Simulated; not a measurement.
# C₃H₁₀OSi: a short trajectory

What does C₃H₁₀OSi do in its first 30 fs with a Langevin thermostat, with the temperature set to 1500 K?

The runs use an electronic-structure code, Gaussian basis; revPBE/def2-SVP.

## (1) Structure used throughout

The structure was relaxed beforehand with PBE0-D4 in a triple-zeta def2 set.

SMILES `CC(C)(O)[SiH3]`, 15 atoms, charge 0, spin multiplicity 1.

Atoms are counted from 1 here; the program's logs count them from 0.

Bond lengths: C1–C2 1.522 Å, C1–H6 1.098 Å, C1–H7 1.093 Å, C1–H8 1.092 Å, C2–C3 1.522 Å, C2–O4 1.428 Å, C2–Si5 1.905 Å, C3–H9 1.098 Å, C3–H10 1.093 Å, C3–H11 1.092 Å, O4–H12 0.964 Å, Si5–H13 1.490 Å, Si5–H14 1.486 Å, Si5–H15 1.486 Å. Angles: C2–C1–H6 110.0°, C2–C1–H7 111.6°, C2–C1–H8 111.1°, H6–C1–H7 107.5°, H6–C1–H8 108.0°, H7–C1–H8 108.5°, C1–C2–C3 110.8°, C1–C2–O4 110.2°, C1–C2–Si5 110.7°, C3–C2–O4 110.2°, C3–C2–Si5 110.7°, O4–C2–Si5 104.0°, C2–C3–H9 110.0°, C2–C3–H10 111.6°, C2–C3–H11 111.1°, H9–C3–H10 107.5°, H9–C3–H11 108.0°, H10–C3–H11 108.5° and more.

## (2) The run

The input, in.yaml:

```yaml
crystal:
  periodic: [false, false, false]
  atoms:
    - {symbol: C, position_ang: [-1.030783, 0.433533, 0.993289]}
    - {symbol: C, position_ang: [-0.079502, -0.276073, 0.040723]}
    - {symbol: C, position_ang: [1.333413, -0.298060, 0.605558]}
    - {symbol: O, position_ang: [-0.532425, -1.607611, -0.208634]}
    - {symbol: Si, position_ang: [-0.106078, 0.548488, -1.676860]}
    - {symbol: H, position_ang: [-1.027114, -0.067338, 1.969884]}
    - {symbol: H, position_ang: [-0.735631, 1.473177, 1.156939]}
    - {symbol: H, position_ang: [-2.053082, 0.419136, 0.609997]}
    - {symbol: H, position_ang: [1.339655, -0.799120, 1.582045]}
    - {symbol: H, position_ang: [1.724024, 0.712121, 0.752948]}
    - {symbol: H, position_ang: [2.012199, -0.839536, -0.056453]}
    - {symbol: H, position_ang: [-0.541527, -2.083216, 0.629733]}
    - {symbol: H, position_ang: [0.350391, 1.959933, -1.540945]}
    - {symbol: H, position_ang: [0.810811, -0.166352, -2.601866]}
    - {symbol: H, position_ang: [-1.486153, 0.540318, -2.226957]}
basis:
  gaussian: {orbitals: def2-SVP}
magnetization: {spin_polarized: true, initial_magnetization: 0}
hamiltonian: {xc: {name: revPBE}}
md: {timestep: 1 fs, n_steps: 30, ensemble: nvt_langevin, temperature: 1500, initial_velocities: maxwell_boltzmann, friction: 0.01, seed: 897}
```

Started as:

```console
dft run in.yaml --threads 4 --pin off --events-out ev --progress --plain --max-ram 10444MiB
```

What it wrote:

```text
Functional definition: revPBE
  name "revPBE"
  cite "Zhang & Yang, Phys. Rev. Lett. 80, 890 (1998) doi:10.1103/PhysRevLett.80.890"
  cite "Perdew, Burke & Ernzerhof, Phys. Rev. Lett. 77, 3865 (1996) doi:10.1103/PhysRevLett.77.3865"
  parameter kappa = 1.245
  parameter beta = 0.06672455060314922
  exchange = pbe_x(kappa = kappa, mu = beta*pi^2/3)
  correlation = pbe_c(beta = beta)
1393 factors; their error is unknown
mean field evaluation 1: about -13177.5387 eV, gradient 4.8e1 eV
mean field evaluation 2: about -13160.9692 eV, gradient 7.5e1 eV
mean field evaluation 4: about -13188.6314 eV, gradient 4.7e0 eV
mean field evaluation 8: about -13188.6401 eV, gradient 2.1e-1 eV
mean field evaluation 16: about -13188.6402 eV, gradient 2.2e-5 eV
mean field -13188.64024804 eV, -484.6735895339 hartree, gradient 2.2e-5 eV, S^2 0.000000; 0 other end points of the search recorded, 0 dependent functions left out
the calculation of the forces begins
reference -13188.64029412 eV, -484.6735912274 hartree; 25, 25 occupied and 99, 99 virtual orbitals, 1393 factors
md step     0: t =     0.00 fs  T =  1400.0 K  F+E_penalty+E_count = -13188.64024804 eV  E_kin = 2.714460 eV  (29 SCF iters)
these checks for a lower state are left out or cut short: starts, cluster_reference, orbital_swaps, neighbouring_geometries, increment
1393 factors; their error is unknown
mean field -13188.50229127 eV, -484.6685197162 hartree, gradient 1.2e-5 eV, S^2 0.000000; 0 other end points of the search recorded, 0 dependent functions left out
the calculation of the forces begins
reference -13188.50233707 eV, -484.6685213993 hartree; 25, 25 occupied and 99, 99 virtual orbitals, 1393 factors
md step     1: t =     1.00 fs  T =  1325.9 K  F+E_penalty+E_count = -13188.50229127 eV  E_kin = 2.570736 eV  (30 SCF iters)
these checks for a lower state are left out or cut short: starts, cluster_reference, orbital_swaps, neighbouring_geometries, increment
1393 factors; their error is unknown
mean field -13188.30215204 eV, -484.6611647353 hartree, gradient 1.2e-5 eV, S^2 0.000000; 0 other end points of the search recorded, 0 dependent functions left out
the calculation of the forces begins
reference -13188.30219769 eV, -484.6611664127 hartree; 25, 25 occupied and 99, 99 virtual orbitals, 1393 factors
md step     2: t =     2.00 fs  T =  1296.4 K  F+E_penalty+E_count = -13188.30215204 eV  E_kin = 2.513499 eV  (30 SCF iters)
[... from here on, the SCF cycles and remarks between the steps are left out ...]
md step     3: t =     3.00 fs  T =  1197.4 K  F+E_penalty+E_count = -13188.07095158 eV  E_kin = 2.321592 eV  (31 SCF iters)
md step     4: t =     4.00 fs  T =  1031.3 K  F+E_penalty+E_count = -13187.78414095 eV  E_kin = 1.999591 eV  (30 SCF iters)
md step     5: t =     5.00 fs  T =   854.9 K  F+E_penalty+E_count = -13187.51702545 eV  E_kin = 1.657589 eV  (31 SCF iters)
md step     6: t =     6.00 fs  T =   744.7 K  F+E_penalty+E_count = -13187.37345736 eV  E_kin = 1.443854 eV  (32 SCF iters)
md step     7: t =     7.00 fs  T =   809.5 K  F+E_penalty+E_count = -13187.35232675 eV  E_kin = 1.569514 eV  (32 SCF iters)
md step     8: t =     8.00 fs  T =   889.5 K  F+E_penalty+E_count = -13187.40805811 eV  E_kin = 1.724724 eV  (32 SCF iters)
md step     9: t =     9.00 fs  T =   950.3 K  F+E_penalty+E_count = -13187.49776509 eV  E_kin = 1.842593 eV  (31 SCF iters)
md step    10: t =    10.00 fs  T =  1006.1 K  F+E_penalty+E_count = -13187.55544844 eV  E_kin = 1.950809 eV  (32 SCF iters)
md step    11: t =    11.00 fs  T =  1093.2 K  F+E_penalty+E_count = -13187.58915525 eV  E_kin = 2.119657 eV  (32 SCF iters)
md step    12: t =    12.00 fs  T =  1114.2 K  F+E_penalty+E_count = -13187.62615774 eV  E_kin = 2.160230 eV  (31 SCF iters)
md step    13: t =    13.00 fs  T =  1108.4 K  F+E_penalty+E_count = -13187.65467068 eV  E_kin = 2.149093 eV  (30 SCF iters)
md step    14: t =    14.00 fs  T =  1122.1 K  F+E_penalty+E_count = -13187.62087516 eV  E_kin = 2.175630 eV  (31 SCF iters)
md step    15: t =    15.00 fs  T =  1123.0 K  F+E_penalty+E_count = -13187.45605231 eV  E_kin = 2.177362 eV  (32 SCF iters)
md step    16: t =    16.00 fs  T =  1063.9 K  F+E_penalty+E_count = -13187.19393589 eV  E_kin = 2.062884 eV  (32 SCF iters)
md step    17: t =    17.00 fs  T =   936.4 K  F+E_penalty+E_count = -13186.95553709 eV  E_kin = 1.815521 eV  (32 SCF iters)
md step    18: t =    18.00 fs  T =   851.0 K  F+E_penalty+E_count = -13186.84307715 eV  E_kin = 1.650032 eV  (32 SCF iters)
md step    19: t =    19.00 fs  T =   903.9 K  F+E_penalty+E_count = -13186.85652061 eV  E_kin = 1.752608 eV  (32 SCF iters)
md step    20: t =    20.00 fs  T =  1019.4 K  F+E_penalty+E_count = -13186.92459422 eV  E_kin = 1.976447 eV  (31 SCF iters)
md step    21: t =    21.00 fs  T =  1126.2 K  F+E_penalty+E_count = -13186.97211436 eV  E_kin = 2.183589 eV  (32 SCF iters)
md step    22: t =    22.00 fs  T =  1029.8 K  F+E_penalty+E_count = -13186.88847495 eV  E_kin = 1.996664 eV  (32 SCF iters)
md step    23: t =    23.00 fs  T =   947.6 K  F+E_penalty+E_count = -13186.73146171 eV  E_kin = 1.837391 eV  (32 SCF iters)
md step    24: t =    24.00 fs  T =   986.7 K  F+E_penalty+E_count = -13186.72302259 eV  E_kin = 1.913115 eV  (32 SCF iters)
md step    25: t =    25.00 fs  T =  1019.8 K  F+E_penalty+E_count = -13186.84593480 eV  E_kin = 1.977264 eV  (32 SCF iters)
md step    26: t =    26.00 fs  T =   911.7 K  F+E_penalty+E_count = -13186.82140227 eV  E_kin = 1.767650 eV  (32 SCF iters)
md step    27: t =    27.00 fs  T =   804.0 K  F+E_penalty+E_count = -13186.62271241 eV  E_kin = 1.558830 eV  (32 SCF iters)
md step    28: t =    28.00 fs  T =   668.2 K  F+E_penalty+E_count = -13186.42742513 eV  E_kin = 1.295667 eV  (32 SCF iters)
md step    29: t =    29.00 fs  T =   642.8 K  F+E_penalty+E_count = -13186.38259267 eV  E_kin = 1.246421 eV  (32 SCF iters)
these checks for a lower state are left out or cut short: starts, cluster_reference, orbital_swaps, neighbouring_geometries, increment
1393 factors; their error is unknown
mean field -13186.50667094 eV, -484.5951820218 hartree, gradient 2.4e-5 eV, S^2 0.000000; 0 other end points of the search recorded, 0 dependent functions left out
the calculation of the forces begins
reference -13186.50671764 eV, -484.5951837381 hartree; 25, 25 occupied and 99, 99 virtual orbitals, 1393 factors
1393 factors; their error is unknown
mean field evaluation 256: about -13186.5871 eV, gradient 6.4e-2 eV
mean field -13186.50667094 eV, -484.5951820218 hartree, gradient 2.7e-5 eV, S^2 0.000000; 1 other end points of the search recorded, 0 dependent functions left out
the calculation of the forces begins
reference -13186.50671764 eV, -484.5951837381 hartree; 25, 25 occupied and 99, 99 virtual orbitals, 1393 factors
md step    30: t =    30.00 fs  T =   707.7 K  F+E_penalty+E_count = -13186.50667094 eV  E_kin = 1.372129 eV  (33 SCF iters)
Total energy: -13186.50671764 eV, -484.5951837381 hartree
Atom 0 at    -1.071752    -0.004311     1.345060 Å, force    -2.582445    -1.690976    -0.285033 eV/Å
Atom 1 at    -0.195879    -0.292062     0.123988 Å, force    -0.209819    -2.211990    -0.677380 eV/Å
Atom 2 at     1.419668    -0.109478     0.324883 Å, force    -1.539341     0.673921    -0.278953 eV/Å
Atom 3 at    -0.816324    -1.750126    -0.299782 Å, force     1.717911     1.814618    -0.889663 eV/Å
Atom 4 at    -0.110028     0.480380    -1.657679 Å, force    -0.776479    -2.556679    -0.857104 eV/Å
Atom 5 at    -1.057720    -0.935884     2.060770 Å, force     0.205588     1.315742    -0.900614 eV/Å
Atom 6 at    -0.951278     0.860039     1.969683 Å, force     0.834318     1.199733     0.499353 eV/Å
Atom 7 at    -2.208313     0.085815     1.026992 Å, force     1.783739    -0.309251     0.297073 eV/Å
Atom 8 at     1.316820     0.602652     1.220833 Å, force     1.409914    -0.774565    -0.826692 eV/Å
Atom 9 at     1.902604     0.369080    -0.651027 Å, force    -0.663891    -0.499205     2.003777 eV/Å
Atom 10 at     1.944882    -1.076952     0.419854 Å, force     0.041768     0.016611     0.682173 eV/Å
Atom 11 at    -1.176395    -2.298484     0.427860 Å, force     0.406402     0.749824     0.524959 eV/Å
Atom 12 at     0.504989     1.758253    -1.863875 Å, force     0.181241     1.564606     0.216558 eV/Å
Atom 13 at     0.929857    -0.391243    -2.418057 Å, force    -0.455003     0.183484     0.479677 eV/Å
Atom 14 at    -1.328655     0.182975    -2.481341 Å, force    -0.353902     0.524128     0.011867 eV/Å
Dipole moment:     0.042402     0.152549     0.521964 e Å
```

It took 48 s on 4 threads of Intel Xeon Platinum 8488C, shared host; peak memory 0.69 GiB.

## (3) Frames and traces

One row in 2; energies are counted from the first frame:

```tsv
time (fs)	T (K)	potential (meV)	C2–O4 (Å)
0.0	1400	0.0	1.428
2.0	1296	338.1	1.425
4.0	1031	856.1	1.422
6.0	745	1266.8	1.413
8.0	890	1232.2	1.402
10.0	1006	1084.8	1.393
12.0	1114	1014.1	1.390
14.0	1122	1019.4	1.399
16.0	1064	1446.3	1.423
18.0	851	1797.2	1.457
20.0	1019	1715.7	1.508
22.0	1030	1751.8	1.559
24.0	987	1917.2	1.598
26.0	912	1818.8	1.628
28.0	668	2212.8	1.642
30.0	708	2133.6	1.640
```

Positions (Å) and forces (eV/Å) at 30.0 fs:

```xyz
15

C    -1.072   -0.004    1.345   -2.582   -1.691   -0.285
C    -0.196   -0.292    0.124   -0.210   -2.212   -0.677
C     1.420   -0.109    0.325   -1.539    0.674   -0.279
O    -0.816   -1.750   -0.300    1.718    1.815   -0.890
Si   -0.110    0.480   -1.658   -0.776   -2.557   -0.857
H    -1.058   -0.936    2.061    0.206    1.316   -0.901
H    -0.951    0.860    1.970    0.834    1.200    0.499
H    -2.208    0.086    1.027    1.784   -0.309    0.297
H     1.317    0.603    1.221    1.410   -0.775   -0.827
H     1.903    0.369   -0.651   -0.664   -0.499    2.004
H     1.945   -1.077    0.420    0.042    0.017    0.682
H    -1.176   -2.298    0.428    0.406    0.750    0.525
H     0.505    1.758   -1.864    0.181    1.565    0.217
H     0.930   -0.391   -2.418   -0.455    0.183    0.480
H    -1.329    0.183   -2.481   -0.354    0.524    0.012
```

## (4) Outcome

```
                         quantity                           value
                           length              30 steps of 1.0 fs
temperature, first and last frame                     1400, 708 K
         temperature, second half  mean 921 K, from 643 to 1126 K
           swing of the potential                        2258 meV
                   range of C2–O4                1.390 to 1.643 Å
```

From 1400 K at the start the temperature swings between 643 and 1400 K: with 15 atoms it has no steady value yet; energy flows between kinetic and potential parts, and any thermostat adds or takes heat. C2–O4 swings most, by 0.25 Å; no bond breaks. A run of 30 fs gives no averages.
